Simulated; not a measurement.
# The zinc atom (singlet): density functionals in def2-SVPD, part 2 of 2

Gaussian basis; def2-SVPD, all electrons in the functionals, frozen cores in the correlation of double hybrids and RPA.

## 11. r2SCAN0 (restricted)

File in.yaml:

```yaml
crystal:
  periodic: [false, false, false]
  atoms:
    - {symbol: Zn, position_ang: [0.000000, 0.000000, 0.000000]}
basis:
  gaussian: {orbitals: def2-SVPD}
hamiltonian: {xc: {name: r2SCAN0}}
```

Started as:

```console
$ dft run in.yaml --threads 1 --pin off --events-out ev --progress --plain --max-ram 2393MiB
```

What it wrote, cut to the lines that bear on the results:

```text
Functional definition: r2SCAN0
  name "r2SCAN0"
  cite "Bursch, Neugebauer, Ehlert & Grimme, J. Chem. Phys. 156, 134105 (2022) doi:10.1063/5.0086040"
  cite "Furness, Kaplan, Ning, Perdew & Sun, J. Phys. Chem. Lett. 11, 8208 (2020) doi:10.1021/acs.jpclett.0c02405"
  cite "Furness, Kaplan, Ning, Perdew & Sun, J. Phys. Chem. Lett. 11, 9248 (2020) doi:10.1021/acs.jpclett.0c03077"
  parent r2scan
[...]
257 factors; integrals over basis functions are off by at most 7.7e-5 eV
[...]
mean field -48411.13459909 eV, -1779.0763822709 hartree, gradient 7.8e-6 eV, S^2 0.000000; 0 other end points of the search recorded, 0 dependent functions left out
reference -48411.13460657 eV, -1779.0763825457 hartree; 15, 15 occupied and 19, 19 virtual orbitals, 257 factors
Total energy: -48411.13460657 eV, -1779.0763825457 hartree
```

Run time: 0.81 s. Hardware: 1 thread of Arm Neoverse V2, shared host.

## 12. BHLYP (restricted)

Changes to in.yaml since step 11:

```diff
@@ -6,2 +6,2 @@
   gaussian: {orbitals: def2-SVPD}
-hamiltonian: {xc: {name: r2SCAN0}}
+hamiltonian: {xc: {name: BHLYP}}
```

Launched as before.

What it wrote:

```text
Functional definition: BHLYP
  name "BHLYP"
  cite "Becke, J. Chem. Phys. 98, 1372 (1993) doi:10.1063/1.464304"
  cite "Becke, Phys. Rev. A 38, 3098 (1988) doi:10.1103/PhysRevA.38.3098"
  cite "Lee, Yang & Parr, Phys. Rev. B 37, 785 (1988) doi:10.1103/PhysRevB.37.785"
  parameter a = 0.5
  exchange = (1 - a)*b88_x + a*exact_x
  correlation = lyp_c
257 factors; integrals over basis functions are off by at most 7.7e-5 eV
mean field evaluation 1: about -48411.7821 eV, gradient 5.4e0 eV
mean field evaluation 2: about -48411.7774 eV, gradient 5.9e0 eV
mean field evaluation 4: about -48411.8143 eV, gradient 2.3e-2 eV
mean field evaluation 8: about -48411.8143 eV, gradient 9.1e-5 eV
mean field -48411.81426901 eV, -1779.1013596799 hartree, gradient 7.8e-6 eV, S^2 0.000000; 0 other end points of the search recorded, 0 dependent functions left out
reference -48411.81437204 eV, -1779.1013634662 hartree; 15, 15 occupied and 19, 19 virtual orbitals, 257 factors
Total energy: -48411.81437204 eV, -1779.1013634662 hartree
```

It took 0.36 s on 1 thread of Arm Neoverse V2, shared host.

## 13. CAM-B3LYP (restricted)

Changes to in.yaml since step 12:

```diff
@@ -6,2 +6,2 @@
   gaussian: {orbitals: def2-SVPD}
-hamiltonian: {xc: {name: BHLYP}}
+hamiltonian: {xc: {name: CAM-B3LYP}}
```

Launched as before.

What it wrote, cut to the lines that bear on the results:

```text
Functional definition: CAM-B3LYP
  name "CAM-B3LYP"
  cite "Yanai, Tew & Handy, Chem. Phys. Lett. 393, 51 (2004) doi:10.1016/j.cplett.2004.06.011"
  cite "Iikura, Tsuneda, Yanai & Hirao, J. Chem. Phys. 115, 3540 (2001) doi:10.1063/1.1383587"
  cite "Becke, Phys. Rev. A 38, 3098 (1988) doi:10.1103/PhysRevA.38.3098"
  cite "Lee, Yang & Parr, Phys. Rev. B 37, 785 (1988) doi:10.1103/PhysRevB.37.785"
  cite "Vosko, Wilk & Nusair, Can. J. Phys. 58, 1200 (1980) doi:10.1139/p80-159"
[...]
  # Exact exchange under (alpha + beta erf(omega r))/r, Becke's under what is left of 1/r.
[...]
257 factors; integrals over basis functions are off by at most 7.7e-5 eV
56 factors; integrals over basis functions are off by at most 8.6e-5 eV
[...]
mean field -48415.62202374 eV, -1779.2412920852 hartree, gradient 2.1e-5 eV, S^2 0.000000; 0 other end points of the search recorded, 0 dependent functions left out
reference -48415.62209748 eV, -1779.2412947950 hartree; 15, 15 occupied and 19, 19 virtual orbitals, 257 factors
Total energy: -48415.62209748 eV, -1779.2412947950 hartree
```

It took 0.39 s on 1 thread of Arm Neoverse V2, shared host.

## 14. wB97X-V (restricted)

Changes to in.yaml since step 13:

```diff
@@ -6,2 +6,2 @@
   gaussian: {orbitals: def2-SVPD}
-hamiltonian: {xc: {name: CAM-B3LYP}}
+hamiltonian: {xc: {name: wB97X-V}}
```

Launched as before.

What it wrote, cut to the lines that bear on the results:

```text
Functional definition: wB97X-V
  name "wB97X-V"
  cite "Mardirossian & Head-Gordon, Phys. Chem. Chem. Phys. 16, 9904 (2014) doi:10.1039/C3CP54374A"
  cite "Becke, J. Chem. Phys. 107, 8554 (1997) doi:10.1063/1.475007"
  cite "Vydrov & Van Voorhis, J. Chem. Phys. 133, 244103 (2010) doi:10.1063/1.3521275"
[...]
      + integral(e_c_pw_opposite_spin*poly(b97_u_opposite, cos0, cos1)) + vv10(b, c)
257 factors; integrals over basis functions are off by at most 7.7e-5 eV
53 factors; integrals over basis functions are off by at most 3.7e-5 eV
[...]
mean field -48407.80861647 eV, -1778.9541546641 hartree, gradient 3.4e-5 eV, S^2 0.000000; 0 other end points of the search recorded, 0 dependent functions left out
reference -48407.80861515 eV, -1778.9541546156 hartree; 15, 15 occupied and 19, 19 virtual orbitals, 257 factors
Total energy: -48407.80861515 eV, -1778.9541546156 hartree
```

Run time: 1.2 s. Hardware: 1 thread of Arm Neoverse V2, shared host.

## 15. wB97M-V (restricted)

Changes to in.yaml since step 14:

```diff
@@ -6,2 +6,3 @@
   gaussian: {orbitals: def2-SVPD}
-hamiltonian: {xc: {name: wB97X-V}}
+hamiltonian: {xc: {name: wB97M-V}}
+output: {orbitals: {seedname: orbitals}}
```

Same command.

What it wrote, cut to the lines that bear on the results:

```text
Functional definition: wB97M-V
  name "wB97M-V"
  cite "Mardirossian & Head-Gordon, J. Chem. Phys. 144, 214110 (2016) doi:10.1063/1.4952647"
  cite "Becke, J. Chem. Phys. 107, 8554 (1997) doi:10.1063/1.475007"
  cite "Vydrov & Van Voorhis, J. Chem. Phys. 133, 244103 (2010) doi:10.1063/1.3521275"
  # Of w^i u^j: cxij and so on, Table III.
[...]
  gx(w, u) = 1 - cx + cx01*u + cx10*w
  gss(w, u) = css00 + css04*u^4 + css10*w + css20*w^2 + css43*w^4*u^3
  gos(w, u) = cos00 + cos10*w + (cos20 + cos21*u)*w^2 + (cos60 + cos61*u)*w^6
[...]
      + integral(e_c_pw_mod_opposite_spin*gos(b97_w_opposite, b97_u_opposite)) + vv10(b, c)
257 factors; integrals over basis functions are off by at most 7.7e-5 eV
53 factors; integrals over basis functions are off by at most 3.7e-5 eV
[...]
mean field -48410.01956496 eV, -1779.0354055225 hartree, gradient 2.4e-5 eV, S^2 0.000000; 0 other end points of the search recorded, 0 dependent functions left out
reference -48410.01959792 eV, -1779.0354067336 hartree; 15, 15 occupied and 19, 19 virtual orbitals, 257 factors
Total energy: -48410.01959792 eV, -1779.0354067336 hartree
```

Wall time 1.4 s (1 thread of Arm Neoverse V2, shared host).

## 16. HSE06 (restricted)

File in.yaml:

```yaml
crystal:
  periodic: [false, false, false]
  atoms:
    - {symbol: Zn, position_ang: [0.000000, 0.000000, 0.000000]}
basis:
  gaussian: {orbitals: def2-SVPD}
hamiltonian: {xc: {name: HSE06}}
```

Launched as before.

What it wrote, cut to the lines that bear on the results:

```text
Functional definition: HSE06
  name "HSE06"
  cite "Heyd, Scuseria & Ernzerhof, J. Chem. Phys. 118, 8207 (2003) doi:10.1063/1.1564060"
  cite "Krukau, Vydrov, Izmaylov & Scuseria, J. Chem. Phys. 125, 224106 (2006) doi:10.1063/1.2404663"
  cite "Heyd & Scuseria, J. Chem. Phys. 120, 7274 (2004) doi:10.1063/1.1668634"
  cite "Ernzerhof & Perdew, J. Chem. Phys. 109, 3313 (1998) doi:10.1063/1.476928"
  cite "Perdew, Burke & Ernzerhof, Phys. Rev. Lett. 77, 3865 (1996) doi:10.1103/PhysRevLett.77.3865"
  parent pbe
[...]
  # The whole range is PBE's own exchange, as in plane waves. The composition of these papers is wPBEh.
[...]
257 factors; integrals over basis functions are off by at most 7.7e-5 eV
26 factors; integrals over basis functions are off by at most 3.6e-5 eV
[...]
mean field -48405.78368321 eV, -1778.8797397393 hartree, gradient 1.7e-5 eV, S^2 0.000000; 0 other end points of the search recorded, 0 dependent functions left out
reference -48405.78371050 eV, -1778.8797407422 hartree; 15, 15 occupied and 19, 19 virtual orbitals, 257 factors
Total energy: -48405.78371050 eV, -1778.8797407422 hartree
```

Run time: 0.42 s. Hardware: 1 thread of Arm Neoverse V2, shared host.

## 17. B2PLYP (restricted)

Changes to in.yaml since step 16:

```diff
@@ -6,2 +6,3 @@
   gaussian: {orbitals: def2-SVPD}
-hamiltonian: {xc: {name: HSE06}}
+hamiltonian: {xc: {name: B2PLYP}}
+correlation: {electrons: outside_noble_gas}
```

The command is unchanged.

What it wrote, cut to the lines that bear on the results:

```text
Functional definition: B2PLYP
  name "B2PLYP"
  cite "Grimme, J. Chem. Phys. 124, 034108 (2006) doi:10.1063/1.2148954"
  cite "Becke, Phys. Rev. A 38, 3098 (1988) doi:10.1103/PhysRevA.38.3098"
  cite "Lee, Yang & Parr, Phys. Rev. B 37, 785 (1988) doi:10.1103/PhysRevB.37.785"
[...]
257 factors; integrals over basis functions are off by at most 7.7e-5 eV
[...]
mean field -48401.11665111 eV, -1778.7082294732 hartree, gradient 1.9e-7 eV, S^2 0.000000; 0 other end points of the search recorded, 0 dependent functions left out
9 core orbitals not correlated: weight in the atoms' cores, before any rotation towards them, 1.000 or more for the frozen orbitals, at most 0.000 for the correlated occupied ones
reference -48401.11674699 eV, -1778.7082329967 hartree; 6, 6 occupied and 19, 19 virtual orbitals, 257 factors
second order -9.18695535 eV of doubles, -0.00000000 eV of singles
Total energy: -48403.59722494 eV, -1778.7993888798 hartree
```

Run time: 0.48 s. Hardware: 1 thread of Arm Neoverse V2, shared host.

## 18. PBE-QIDH (restricted)

Changes to in.yaml since step 17:

```diff
@@ -6,3 +6,3 @@
   gaussian: {orbitals: def2-SVPD}
-hamiltonian: {xc: {name: B2PLYP}}
+hamiltonian: {xc: {name: PBE-QIDH}}
 correlation: {electrons: outside_noble_gas}
```

The command is unchanged.

What it wrote, cut to the lines that bear on the results:

```text
Functional definition: PBE-QIDH
  name "PBE-QIDH"
  cite "Brémond, Sancho-García, Pérez-Jiménez & Adamo, J. Chem. Phys. 141, 031101 (2014) doi:10.1063/1.4890314"
  cite "Perdew, Burke & Ernzerhof, Phys. Rev. Lett. 77, 3865 (1996) doi:10.1103/PhysRevLett.77.3865"
[...]
257 factors; integrals over basis functions are off by at most 7.7e-5 eV
[...]
mean field -48394.43203775 eV, -1778.4625744630 hartree, gradient 7.2e-7 eV, S^2 0.000000; 0 other end points of the search recorded, 0 dependent functions left out
9 core orbitals not correlated: weight in the atoms' cores, before any rotation towards them, 1.000 or more for the frozen orbitals, at most 0.000 for the correlated occupied ones
reference -48394.43204589 eV, -1778.4625747623 hartree; 6, 6 occupied and 19, 19 virtual orbitals, 257 factors
second order -8.64754980 eV of doubles, -0.00000000 eV of singles
Total energy: -48397.31456249 eV, -1778.5685052936 hartree
```

Wall time 0.42 s (1 thread of Arm Neoverse V2, shared host).

## 19. RPA-PBE

File in.yaml:

```yaml
crystal:
  periodic: [false, false, false]
  atoms:
    - {symbol: Zn, position_ang: [0.000000, 0.000000, 0.000000]}
basis:
  gaussian: {orbitals: def2-SVPD}
hamiltonian: {xc: {name: PBE}}
correlation: {method: rpa, electrons: outside_noble_gas}
```

Launched as before.

What it wrote:

```text
Functional definition: PBE
  name "PBE"
  cite "Perdew, Burke & Ernzerhof, Phys. Rev. Lett. 77, 3865 (1996) doi:10.1103/PhysRevLett.77.3865"
  parent pbe
  parameter kappa = 0.804
  parameter beta = 0.06672455060314922
  exchange = pbe_x(kappa = kappa, mu = beta*pi^2/3)
  correlation = pbe_c(beta = beta)
257 factors; integrals over basis functions are off by at most 7.7e-5 eV
mean field evaluation 1: about -48404.7677 eV, gradient 1.8e1 eV
mean field evaluation 2: about -48404.7675 eV, gradient 1.8e1 eV
mean field evaluation 4: about -48405.0897 eV, gradient 5.2e-1 eV
mean field evaluation 8: about -48405.0895 eV, gradient 2.2e-4 eV
mean field -48405.08945807 eV, -1778.8542274359 hartree, gradient 1.4e-7 eV, S^2 0.000000; 0 other end points of the search recorded, 0 dependent functions left out
9 core orbitals not correlated: weight in the atoms' cores, before any rotation towards them, 1.000 or more for the frozen orbitals, at most 0.000 for the correlated occupied ones
reference -48369.66775390 eV, -1777.5525038174 hartree; 6, 6 occupied and 19, 19 virtual orbitals, 257 factors
Total energy: -48379.75047572 eV, -1777.9230370100 hartree
```

Run time: 0.45 s. Hardware: 1 thread of Arm Neoverse V2, shared host.

## 20. Side by side

```tsv
functional	energy (eV)	⟨S²⟩	time
SPW92	-48333.4160	0.000	0.21 s
PBE	-48405.0895	0.000	0.3 s
BLYP	-48414.9077	0.000	0.33 s
revPBE	-48409.2056	0.000	0.27 s
r2SCAN	-48411.9180	0.000	0.78 s
B97M-V	-48402.9636	0.000	1.1 s
PBE0	-48405.8193	0.000	0.3 s
B3LYP	-48414.1063	0.000	0.33 s
r2SCANh	-48411.6025	0.000	0.75 s
r2SCAN0	-48411.1346	0.000	0.81 s
BHLYP	-48411.8144	0.000	0.36 s
CAM-B3LYP	-48415.6221	0.000	0.39 s
wB97X-V	-48407.8086	0.000	1.2 s
wB97M-V	-48410.0196	0.000	1.4 s
HSE06	-48405.7837	0.000	0.42 s
B2PLYP	-48403.5972	0.000	0.48 s
PBE-QIDH	-48397.3146	0.000	0.42 s
RPA-PBE	-48379.7505	0.000	0.45 s
```

Orbital levels of the runs that wrote orbitals: PBE HOMO -5.51, LUMO -1.01 eV; PBE0 HOMO -6.29, LUMO -0.46 eV; wB97M-V HOMO -8.36, LUMO 0.85 eV.

## 21. Results

The summary covers parts 1 to 2.

```
                quantity                        value
spread of total energies                      82.2 eV
       quickest, slowest  SPW92 0.21 s, wB97M-V 1.4 s
```

Total energies of different functionals can't be ranked; only differences within one functional count. These atomic energies are the zero for atomisation energies at the same level.
